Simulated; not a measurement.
# NbH2: a two-dimensional strain map, part 2 of 2

Aim: for NbH2, map the energy over biaxial and axial strain.

DFT r2SCAN, scalar-relativistic, plane waves, PAW.

**8. p = 0.000, q = -0.050**

Contents of input.yaml:

```yaml
crystal:
  lattice:
    - [0.0, 2.2815, 2.167425]
    - [2.2815, 0.0, 2.167425]
    - [2.2815, 2.2815, 0.0]
  atoms:
    - { symbol: Nb, position: [0.0, 0.0, 0.0] }
    - { symbol: H, position: [0.25, 0.25, 0.25] }
    - { symbol: H, position: [0.75, 0.75, 0.75] }
basis:
  ecutwfc: 500
kpoints:
  mp_grid: { grid: [18, 18, 18] }
hamiltonian:
  xc: r2scan
scf:
  occupations: { method: gaussian, width: 0.15 }
output:
  forces: true
  stress: true
  eigenvalues: true
```

Started as:

```
$ dft run input.yaml --threads 1 --pin off --max-ram 1228MiB --backend cpu --events-out ev --progress --plain --runs-dir out
```

What it wrote, shortened:

```text
Warning: RAYON_NUM_THREADS=1 ignored (pool sized by the plan → 1); use --threads N
[...]
Pseudopotentials: kind: paw
Pseudopotential: Nb, paw, valence charge 13, recommended cutoff 500 eV (meta_gga), Nb.paw
Pseudopotential: H, paw, valence charge 1, recommended cutoff 500 eV (meta_gga), H.paw
Functional definition: r2SCAN
[...]
Crystal: 3 atoms, lattice volume = 22.564 Å³
Basis set: ecut = 500 eV, 567 PW (Γ), exchange–correlation on 96×96×96 points (64 copies of the dense FFT grid, shifted against one another)
Bands: 12, of which v1, the nominal top of the filled ones, is band 8 counted from 1 (7 counted from 0)
Symmetry: 16 space group operations
Space group: I4/mmm (ITA 139), of the structure as read, at distance tolerance 2.8e-5 Å
k-points: 480 of 5832
[...]
SCF iter   1: F=—  HF=-4596.300576 eV  |F-HF|=—  |Δ(HF+E_count)|=         —  Δρ=8.43e-3  dr2=7.88e-3  dr2_τ=2.29e-2  ethr=1.77e-3  ⟨swp⟩=5.0  Hψ=33784  notcnv=0
[...]
SCF iter   6: F=-4596.296012 eV  HF=-4596.296012 eV  |F-HF|=2.86e-8  |Δ(HF+E_count)|=   5.41e-7  Δρ=1.63e-5  dr2=5.74e-8  dr2_τ=8.69e-9  ethr=6.67e-10  ⟨swp⟩=7.1  Hψ=28639  notcnv=0
[...]
SCF converged after 6 iterations
Free energy (F): -4596.296012 eV
[...]
E sigma→0 (E₀):  -4596.290804 eV
Entropy (-TS):   -0.010416 eV (-3.472 meV/atom)
Fermi energy:    16.200365 eV
[...]
--- Forces (eV/Å), atoms counted from 1 ---
  atom   1  Nb    -0.00000000     0.00000000     0.00000000
  atom   2  H     -0.00000000    -0.00000000     0.00000000
  atom   3  H      0.00000000    -0.00000000    -0.00000000
[...]
--- Stress (GPa, compression-positive) ---
        5.798740       0.000000      -0.000000
        0.000000       5.798740      -0.000000
       -0.000000      -0.000000      13.093146
  P = ⅓ Tr σ = 8.2302 GPa (82.302 kbar)
--- Band table (eV; the first three rows and the last of 480) ---
  k-point 0: bands = ["-41.1042", "-16.1075", "-16.1075", "-16.0768", "4.5402", "14.5642", "14.5642", "14.5836", "14.9989", "17.2376", "17.9052", "29.3354"]
[...]
```

Wall time 9.8 s (1 thread of an x86-64 CPU, shared host); peak memory 0.59 GiB.

**9. p = 0.000, q = 0.050**

Edit input.yaml of step 8 so:

```diff
@@ -2,4 +2,4 @@
   lattice:
-    - [0.0, 2.2815, 2.167425]
-    - [2.2815, 0.0, 2.167425]
+    - [0.0, 2.2815, 2.395575]
+    - [2.2815, 0.0, 2.395575]
     - [2.2815, 2.2815, 0.0]
```

Started as:

```
$ dft run input.yaml --threads 1 --pin off --max-ram 1228MiB --backend cpu --events-out ev --progress --plain --runs-dir out
```

What it wrote, shortened:

```text
Warning: RAYON_NUM_THREADS=1 ignored (pool sized by the plan → 1); use --threads N
[...]
Pseudopotentials: kind: paw
Pseudopotential: Nb, paw, valence charge 13, recommended cutoff 500 eV (meta_gga), Nb.paw
Pseudopotential: H, paw, valence charge 1, recommended cutoff 500 eV (meta_gga), H.paw
Functional definition: r2SCAN
[...]
Crystal: 3 atoms, lattice volume = 24.939 Å³
Basis set: ecut = 500 eV, 625 PW (Γ), exchange–correlation on 100×100×96 points (64 copies of the dense FFT grid, shifted against one another)
Bands: 12, of which v1, the nominal top of the filled ones, is band 8 counted from 1 (7 counted from 0)
Symmetry: 16 space group operations
Space group: I4/mmm (ITA 139), of the structure as read, at distance tolerance 2.9e-5 Å
k-points: 480 of 5832
[...]
SCF iter   1: F=—  HF=-4596.282769 eV  |F-HF|=—  |Δ(HF+E_count)|=         —  Δρ=8.78e-3  dr2=1.29e-2  dr2_τ=1.68e-2  ethr=1.77e-3  ⟨swp⟩=5.1  Hψ=32841  notcnv=0
[...]
SCF iter   6: F=-4596.274305 eV  HF=-4596.274305 eV  |F-HF|=1.11e-8  |Δ(HF+E_count)|=   5.38e-7  Δρ=7.52e-6  dr2=1.26e-8  dr2_τ=1.41e-9  ethr=5.98e-10  ⟨swp⟩=3.9  Hψ=24386  notcnv=0
[...]
SCF converged after 6 iterations
Free energy (F): -4596.274305 eV
[...]
E sigma→0 (E₀):  -4596.268427 eV
Entropy (-TS):   -0.011757 eV (-3.919 meV/atom)
Fermi energy:    14.423457 eV
[...]
--- Forces (eV/Å), atoms counted from 1 ---
  atom   1  Nb     0.00000000     0.00000000     0.00000000
  atom   2  H     -0.00000000     0.00000000     0.00000000
  atom   3  H     -0.00000000    -0.00000000     0.00000000
[...]
--- Stress (GPa, compression-positive) ---
       -7.560467       0.000000       0.000000
        0.000000      -7.560467       0.000000
        0.000000       0.000000     -14.258776
  P = ⅓ Tr σ = -9.7932 GPa (-97.932 kbar)
--- Band table (eV; the first three rows and the last of 480) ---
  k-point 0: bands = ["-43.0026", "-18.1011", "-18.0654", "-18.0654", "3.3384", "12.8340", "12.9670", "13.2358", "13.2358", "15.2909", "15.9282", "26.9820"]
[...]
```

It took 15 s on 1 thread of an x86-64 CPU, shared host; peak memory 0.59 GiB.

**10. p = 0.050, q = -0.050**

Edit input.yaml of step 9 so:

```diff
@@ -2,5 +2,5 @@
   lattice:
-    - [0.0, 2.2815, 2.395575]
-    - [2.2815, 0.0, 2.395575]
-    - [2.2815, 2.2815, 0.0]
+    - [0.0, 2.395575, 2.167425]
+    - [2.395575, 0.0, 2.167425]
+    - [2.395575, 2.395575, 0.0]
   atoms:
```

Started as:

```
$ dft run input.yaml --threads 1 --pin off --max-ram 1228MiB --backend cpu --events-out ev --progress --plain --runs-dir out
```

What it wrote, shortened:

```text
[...]
SCF converged after 6 iterations
Free energy (F): -4596.227716 eV
[...]
E sigma→0 (E₀):  -4596.221085 eV
Entropy (-TS):   -0.013260 eV (-4.420 meV/atom)
Fermi energy:    14.489503 eV
[...]
--- Forces (eV/Å), atoms counted from 1 ---
  atom   1  Nb    -0.00000000     0.00000000    -0.00000000
  atom   2  H      0.00000000     0.00000000     0.00000000
  atom   3  H      0.00000000    -0.00000000     0.00000000
[...]
--- Stress (GPa, compression-positive) ---
      -13.609288       0.000000       0.000000
        0.000000     -13.609288       0.000000
        0.000000      -0.000000      -1.313306
  P = ⅓ Tr σ = -9.5106 GPa (-95.106 kbar)
--- Band table (eV; the first three rows and the last of 480) ---
  k-point 0: bands = ["-42.9588", "-18.0407", "-18.0407", "-18.0081", "3.3564", "12.9389", "12.9389", "13.1073", "13.6923", "15.0547", "16.1027", "27.1557"]
[...]
```

Wall time 9.4 s (1 thread of an x86-64 CPU, shared host); peak memory 0.6 GiB.

**11. p = 0.050, q = 0.000**

Edit input.yaml of step 10 so:

```diff
@@ -2,4 +2,4 @@
   lattice:
-    - [0.0, 2.395575, 2.167425]
-    - [2.395575, 0.0, 2.167425]
+    - [0.0, 2.395575, 2.2815]
+    - [2.395575, 0.0, 2.2815]
     - [2.395575, 2.395575, 0.0]
```

Started as:

```
$ dft run input.yaml --threads 1 --pin off --max-ram 1228MiB --backend cpu --events-out ev --progress --plain --runs-dir out
```

What it wrote, shortened:

```text
[...]
SCF converged after 6 iterations
Free energy (F): -4596.172522 eV
[...]
E sigma→0 (E₀):  -4596.166168 eV
Entropy (-TS):   -0.012710 eV (-4.237 meV/atom)
Fermi energy:    13.608144 eV
[...]
--- Forces (eV/Å), atoms counted from 1 ---
  atom   1  Nb    -0.00000000     0.00000000     0.00000000
  atom   2  H      0.00000000     0.00000000     0.00000000
  atom   3  H      0.00000000     0.00000000     0.00000000
[...]
--- Stress (GPa, compression-positive) ---
      -18.223009       0.000000       0.000000
        0.000000     -18.223009       0.000000
        0.000000       0.000000     -12.015687
  P = ⅓ Tr σ = -16.1539 GPa (-161.539 kbar)
--- Band table (eV; the first three rows and the last of 480) ---
  k-point 0: bands = ["-43.8812", "-18.9918", "-18.9918", "-18.9708", "2.8120", "12.2227", "12.2437", "12.2437", "12.6057", "14.4434", "14.9655", "25.8927"]
[...]
```

Run time: 12 s. Hardware: 1 thread of an x86-64 CPU, shared host; peak memory 0.61 GiB.

**12. Point p = 0.050, q = 0.050**

Edit input.yaml of step 11 so:

```diff
@@ -2,4 +2,4 @@
   lattice:
-    - [0.0, 2.395575, 2.2815]
-    - [2.395575, 0.0, 2.2815]
+    - [0.0, 2.395575, 2.395575]
+    - [2.395575, 0.0, 2.395575]
     - [2.395575, 2.395575, 0.0]
```

Started as:

```
$ dft run input.yaml --threads 1 --pin off --max-ram 1228MiB --backend cpu --events-out ev --progress --plain --runs-dir out
```

What it wrote, shortened:

```text
[...]
SCF converged after 6 iterations
Free energy (F): -4596.035603 eV
[...]
E sigma→0 (E₀):  -4596.028982 eV
Entropy (-TS):   -0.013240 eV (-4.413 meV/atom)
Fermi energy:    12.815401 eV
[...]
--- Forces (eV/Å), atoms counted from 1 ---
  atom   1  Nb    -0.00000000     0.00000000     0.00000000
  atom   2  H      0.00000000    -0.00000000     0.00000000
  atom   3  H      0.00000000    -0.00000000    -0.00000000
[...]
--- Stress (GPa, compression-positive) ---
      -21.198274      -0.000000      -0.000000
       -0.000000     -21.198274       0.000000
       -0.000000      -0.000000     -21.198274
  P = ⅓ Tr σ = -21.1983 GPa (-211.983 kbar)
--- Band table (eV; the first three rows and the last of 195) ---
  k-point 0: bands = ["-44.7278", "-19.8552", "-19.8552", "-19.8552", "2.3232", "11.4750", "11.6410", "11.6410", "11.6410", "13.8568", "13.8568", "24.8122"]
[...]
```

Wall time 5 s (1 thread of an x86-64 CPU, shared host); peak memory 0.51 GiB.

**13. p = -0.050, q = -0.025**

Edit input.yaml of step 12 so:

```diff
@@ -2,5 +2,5 @@
   lattice:
-    - [0.0, 2.395575, 2.395575]
-    - [2.395575, 0.0, 2.395575]
-    - [2.395575, 2.395575, 0.0]
+    - [0.0, 2.167425, 2.2244625]
+    - [2.167425, 0.0, 2.2244625]
+    - [2.167425, 2.167425, 0.0]
   atoms:
```

Started as:

```
$ dft run input.yaml --threads 1 --pin off --max-ram 1228MiB --backend cpu --events-out ev --progress --plain --runs-dir out
```

What it wrote, shortened:

```text
[...]
SCF converged after 7 iterations
Free energy (F): -4596.128072 eV
[...]
E sigma→0 (E₀):  -4596.123424 eV
Entropy (-TS):   -0.009297 eV (-3.099 meV/atom)
Fermi energy:    17.648227 eV
[...]
--- Forces (eV/Å), atoms counted from 1 ---
  atom   1  Nb    -0.00000000     0.00000000     0.00000000
  atom   2  H      0.00000000     0.00000000     0.00000000
  atom   3  H      0.00000000    -0.00000000     0.00000000
[...]
--- Stress (GPa, compression-positive) ---
       29.135853       0.000000       0.000000
        0.000000      29.135853      -0.000000
        0.000000       0.000000      25.080599
  P = ⅓ Tr σ = 27.7841 GPa (277.841 kbar)
--- Band table (eV; the first three rows and the last of 480) ---
  k-point 0: bands = ["-39.5640", "-14.4842", "-14.4591", "-14.4591", "5.5906", "15.8442", "15.8687", "16.0916", "16.0916", "19.0029", "19.4230", "31.1850"]
[...]
```

It took 12 s on 1 thread of an x86-64 CPU, shared host; peak memory 0.59 GiB.

**14. The scan collected**

Energy above the undisturbed cell in meV/atom; points alike by symmetry are filled in, and a dash was not computed:

```csv
p \ q,-0.050,-0.025,0.000,0.025,0.050
-0.050,103.1,69.3,46.8,–,31.6
-0.025,–,–,–,–,–
0.000,13.3,–,0.0,–,20.5
0.025,–,–,–,–,–
0.050,36.1,–,54.5,–,100.1
```

Pressure in GPa:

```csv
p \ q,-0.050,-0.025,0.000,0.025,0.050
-0.050,35.8,27.8,20.7,–,8.7
-0.025,–,–,–,–,–
0.000,8.2,–,-1.9,–,-9.8
0.025,–,–,–,–,–
0.050,-9.5,–,-16.2,–,-21.2
```

**15. Summary of results**

The summary covers parts 1 to 2.

```
                         quantity                                        value
                    highest point  103.1 meV/atom at (p, q) = (-0.050, -0.050)
lowest point away from the origin             13.3 meV/atom at (0.000, -0.050)
```

**Reading.** No computed point lies below the origin. At |p| = |q| = 0.050, points where p and q have the same sign cost 101.6 meV/atom on average, those of opposite sign 33.8: stretching in the plane is cheaper with a contraction along z.
